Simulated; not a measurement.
# Zr: response to strain

Zr is deformed so: equal xx and yy strain of +1 %. What stress and forces result, by LAPW, PAW and all-electron datasets made for the crystal?

Computed with an electronic-structure code (DFT PBE, scalar-relativistic, unless a step's input says otherwise).

## Step 1: Starting point

It takes space group P6_3/mmc (No. 194, hexagonal). The conventional cell has a = 3.232 Å, b = 3.232 Å, c = 5.147 Å, α = 90.00°, β = 90.00°, γ = 120.00°. Around Zr (site symmetry -6m2) lie 12 Zr at 3.18 to 3.23 Å.

Coordinates:

```
Zr
1.0
     3.23200    0.00000    0.00000
    -1.61600    2.79899    0.00000
     0.00000    0.00000    5.14700
Zr
2
Direct
  0.33333 0.66667 0.25000
  0.66667 0.33333 0.75000
```

Atoms are numbered in the order of the input: Zr1, Zr2.

## Step 2: After the deformation

Space group P6_3/mmc before, P6_3/mmc after.

## Step 3: All-electron LAPW

Input file input.yaml:

```yaml
crystal:
  lattice:
    - [3.2643182047, 0.0, 0.0]
    - [-1.6321591023, 2.8269824913, 0.0]
    - [0.0, 0.0, 5.147]
  atoms:
    - { symbol: Zr, position: [0.3333333333, 0.6666666667, 0.25] }
    - { symbol: Zr, position: [0.6666666667, 0.3333333333, 0.75] }
kpoints:
  mp_grid: { grid: [13, 13, 7] }
  band_path:
    path:
      - [0.0, 0.0, 0.0]
      - [0.5, 0.0, 0.0]
      - [0.3333333333, 0.3333333333, 0.0]
      - [0.0, 0.0, 0.0]
      - [0.0, 0.0, 0.5]
      - [0.5, 0.0, 0.5]
      - [0.3333333333, 0.3333333333, 0.5]
      - [0.0, 0.0, 0.5]
      - [0.5, 0.0, 0.5]
    npoints: 5
scf:
  occupations: { method: fermi_dirac, width: 0.08 }
hamiltonian:
  xc: pbe
  pseudopotentials: { kind: all_electron, lapw: { basis_error: 0.001 } }
output:
  forces: true
  stress: true
  eigenvalues: true
```

Run with:

```sh
> dft run input.yaml --threads 1 --pin off --max-ram 3072MiB --backend cpu --events-out ev --progress --plain --runs-dir out
```

Standard output, cut to the lines that bear on the results:

```text
LAPW: plane waves up to 6.729 Å⁻¹, error target 1.0e-3 eV per atom; small_component_spin mean_spin; Zr in spheres of 1.595 Å, 22 of its electrons in bands, Dirac shells []
[...]
Pseudopotentials: kind: all_electron
Pseudopotential: Zr, LAPW, valence charge 22, Koelling and Harmon's equation, gaussian nucleus
Functional definition: PBE
[...]
Crystal: 2 atoms, lattice volume = 47.497 Å³
Basis set: ecut = 172.51963466614419 eV, 251 PW (Γ), exchange–correlation at level 2
Bands: 27, of which v1, the nominal top of the filled ones, is band 22 counted from 1 (21 counted from 0)
Symmetry: 24 space group operations
Space group: P63/mmc (ITA 194), of the structure as read, at distance tolerance 3.6e-5 Å
k-points: 84 of 1183
[...]
SCF iter   1: F=—  HF=-195854.414187 eV  |F-HF|=—  |Δ(HF+E_count)|=         —  Δρ=1.89e-2  dr2=1.61e-1  ethr=3.63e-4  ⟨swp⟩=2.7  Hψ=15065  notcnv=0
[...]
the basis was enlarged: its passes take 570.7 KiB over the memory plan, 1 of 1 planned eigensolver slots
[...]
SCF iter   8: F=-195854.239461 eV  HF=-195854.239461 eV  |F-HF|=6.75e-9  |Δ(HF+E_count)|=   2.48e-8  Δρ=8.33e-6  dr2=3.75e-8  ethr=8.38e-10  ⟨swp⟩=2.2  Hψ=7085  notcnv=0
[...]
NSCF: frozen V_eff on 41 k-points
SCF converged after 8 iterations
Free energy (F): -195854.239461 eV
[...]
E sigma→0 (E₀):  -195854.216779 eV
Entropy (-TS):   -0.045363 eV (-22.681 meV/atom)
Fermi energy:    15.414056 eV
[...]
--- Forces (eV/Å), atoms counted from 1 ---
  atom   1  Zr    -0.00000000    -0.00000000     0.00000000
  atom   2  Zr     0.00000000    -0.00000000     0.00000000
[...]
--- Stress (GPa, compression-positive) ---
       -1.748752       0.000000       0.000000
        0.000000      -1.748752       0.000000
        0.000000       0.000000      -0.338875
  P = ⅓ Tr σ = -1.2788 GPa (-12.788 kbar)
--- Band table (eV; the first three rows and the last of 84) ---
[...]
```

It took 19 s on 1 thread of Arm Neoverse V2, shared host; peak memory 0.37 GiB.

In short: pressure -1.28 GPa; no gap.

## Step 4: Frozen-core PAW

Input file input.yaml:

```yaml
crystal:
  lattice:
    - [3.2643182047, 0.0, 0.0]
    - [-1.6321591023, 2.8269824913, 0.0]
    - [0.0, 0.0, 5.147]
  atoms:
    - { symbol: Zr, position: [0.3333333333, 0.6666666667, 0.25] }
    - { symbol: Zr, position: [0.6666666667, 0.3333333333, 0.75] }
kpoints:
  mp_grid: { grid: [13, 13, 7] }
scf:
  occupations: { method: fermi_dirac, width: 0.08 }
hamiltonian:
  xc: pbe
  pseudopotentials: { kind: paw }
output:
  forces: true
  stress: true
  eigenvalues: true
  efg: { contact_densities: true }
```

Run with:

```sh
> dft run input.yaml --threads 1 --pin off --max-ram 3072MiB --backend cpu --events-out ev --progress --plain --runs-dir out
```

Standard output, cut to the lines that bear on the results:

```text
Zr: output.efg is read without spin–orbit coupling, which moves field gradients at and beside such atoms by some per cent and up to a factor of two; PAW files take it under magnetization.noncollinear and magnetization.spin_orbit
[...]
Pseudopotentials: kind: paw
Pseudopotential: Zr, paw, valence charge 12, recommended cutoff 420 eV (normal)
[... 1 set-up line as earlier in the session ...]
[...]
Crystal: 2 atoms, lattice volume = 47.497 Å³
Basis set: ecut = 420 eV, 965 PW (Γ), exchange–correlation on 48×48×72 points (8 copies of the dense FFT grid, shifted against one another)
Bands: 16, of which v1, the nominal top of the filled ones, is band 12 counted from 1 (11 counted from 0)
[... 2 set-up lines as earlier in the session ...]
k-points: 84 of 1183
[...]
  atom   1  Zr     0.00000000    -0.00000000     0.00000000
  atom   2  Zr     0.00000000     0.00000000     0.00000000
[...]
--- Stress (GPa, compression-positive) ---
       -1.769704      -0.000000       0.000000
       -0.000000      -1.769704       0.000000
        0.000000       0.000000      -0.358538
  P = ⅓ Tr σ = -1.2993 GPa (-12.993 kbar)
--- PAW observables at the nuclei: V_zz in 10²¹ V/m², potentials from the cell's mean, atoms counted from 1 ---
  atom   1  Zr V_zz =    +4.518386   η = 0.0000   by run symmetry: allowed
            electrostatic potential = -5927.815451 V   contact ρ = 490537.074261 e/Å³
  atom   2  Zr V_zz =    +4.518386   η = 0.0000   by run symmetry: allowed
            electrostatic potential = -5927.815451 V   contact ρ = 490537.074261 e/Å³
--- Band table (eV; the first three rows and the last of 84) ---
  k-point 0: bands = ["-35.1779", "-35.0299", "-13.6812", "-12.8676", "-12.8676", "-12.7271", "-12.7271", "-12.7169", "8.0743", "10.7152", "14.5266", "14.5266", "14.7738", "14.8674", "15.2229", "15.2229"]
[...]
```

Run time: 3.7 s. Hardware: 1 thread of Arm Neoverse V2, shared host; peak memory 0.37 GiB.

In short: pressure -1.30 GPa; no gap; Vzz Zr1 4.52 (η = 0.00) (10²¹ V/m²).

## Step 5: Datasets made for this crystal

input.yaml: that of step 4 with these lines changed.

```diff
@@ -14,3 +14,3 @@
   xc: pbe
-  pseudopotentials: { kind: paw }
+  pseudopotentials: { kind: all_electron, datasets: crystal }
 output:
```

Run with:

```sh
> dft run input.yaml --threads 1 --pin off --max-ram 3072MiB --backend cpu --events-out ev --progress --plain --runs-dir out
```

Standard output, cut to the lines that bear on the results:

```text
[...]
band count auto-derived: 21 (N_el = 24.0; filled up to band 12; 16 by the electrons, moments and atoms)
Zr: output.efg is read without spin–orbit coupling, which moves field gradients at and beside such atoms by some per cent and up to a factor of two; PAW files take it under magnetization.noncollinear and magnetization.spin_orbit
[...]
[... 1 set-up line as earlier in the session ...]
Pseudopotential: Zr, paw, valence charge 12, recommended cutoff 240 eV (normal), Koelling and Harmon's equation, gaussian nucleus
[... 1 set-up line as earlier in the session ...]
[...]
Crystal: 2 atoms, lattice volume = 47.497 Å³
Basis set: ecut = 240 eV, 391 PW (Γ), exchange–correlation on 36×36×54 points (8 copies of the dense FFT grid, shifted against one another)
Bands: 21, of which v1, the nominal top of the filled ones, is band 12 counted from 1 (11 counted from 0)
[... 1 set-up line as earlier in the session ...]
[...]
  atom   1  Zr    -0.00000000    -0.00000000     0.00000000
  atom   2  Zr    -0.00000000     0.00000000     0.00000000
[...]
--- Stress (GPa, compression-positive) ---
       -1.749366      -0.000000       0.000000
       -0.000000      -1.749366       0.000000
        0.000000       0.000000      -0.339470
  P = ⅓ Tr σ = -1.2794 GPa (-12.794 kbar)
--- PAW observables at the nuclei: V_zz in 10²¹ V/m², potentials from the cell's mean, atoms counted from 1 ---
  atom   1  Zr V_zz =    +4.501473   η = 0.0000   by run symmetry: allowed
            electrostatic potential = -5927.811308 V   contact ρ = 490603.874762 e/Å³
  atom   2  Zr V_zz =    +4.501473   η = 0.0000   by run symmetry: allowed
            electrostatic potential = -5927.811308 V   contact ρ = 490603.874762 e/Å³
--- Band table (eV; the first three rows and the last of 84) ---
  k-point 0: bands = ["-33.4464", "-33.2984", "-11.9494", "-11.1367", "-11.1367", "-10.9962", "-10.9962", "-10.9852", "9.8060", "12.4475", "16.2581", "16.2581", "16.5057", "16.5986", "16.9544", "16.9544", "17.4488", "17.4488", "19.7456"]
[...]
```

It took 8.4 s on 1 thread of Arm Neoverse V2, shared host; peak memory 0.41 GiB.

Result: pressure -1.28 GPa; no gap; Vzz Zr1 4.50 (η = 0.00) (10²¹ V/m²).

## Step 6: Stress and forces compared

Stress (GPa, compression positive):

```csv
method,xx,yy,zz,yz,xz,xy
LAPW,-1.75,-1.75,-0.34,0.00,0.00,0.00
PAW,-1.77,-1.77,-0.36,0.00,0.00,0.00
crystal datasets,-1.75,-1.75,-0.34,0.00,0.00,0.00
```

| method | pressure (GPa) | Vzz Zr1 (10²¹ V/m²) | SCF cycles, all passes |
| --- | --- | --- | --- |
| LAPW | -1.28 | – | 8 |
| PAW | -1.30 | 4.52 | 6 |
| crystal datasets | -1.28 | 4.50 | 7 |

## Step 7: Summary of results

| quantity | value |
| --- | --- |
| pressure | LAPW -1.28, PAW -1.30, crystal datasets -1.28 GPa |
| largest shear or deviatoric stress (LAPW) | 0.94 GPa |

**Reading.** The largest part of the stress beyond the pressure is 0.94 GPa in size, in the zz component; the atoms are carried along and not relaxed. No run of the undeformed cell stands beside it, so the pressure holds what the given cell had before the change. PAW: stress within 0.02 GPa of LAPW. Crystal datasets: stress within 0.01 GPa of LAPW.
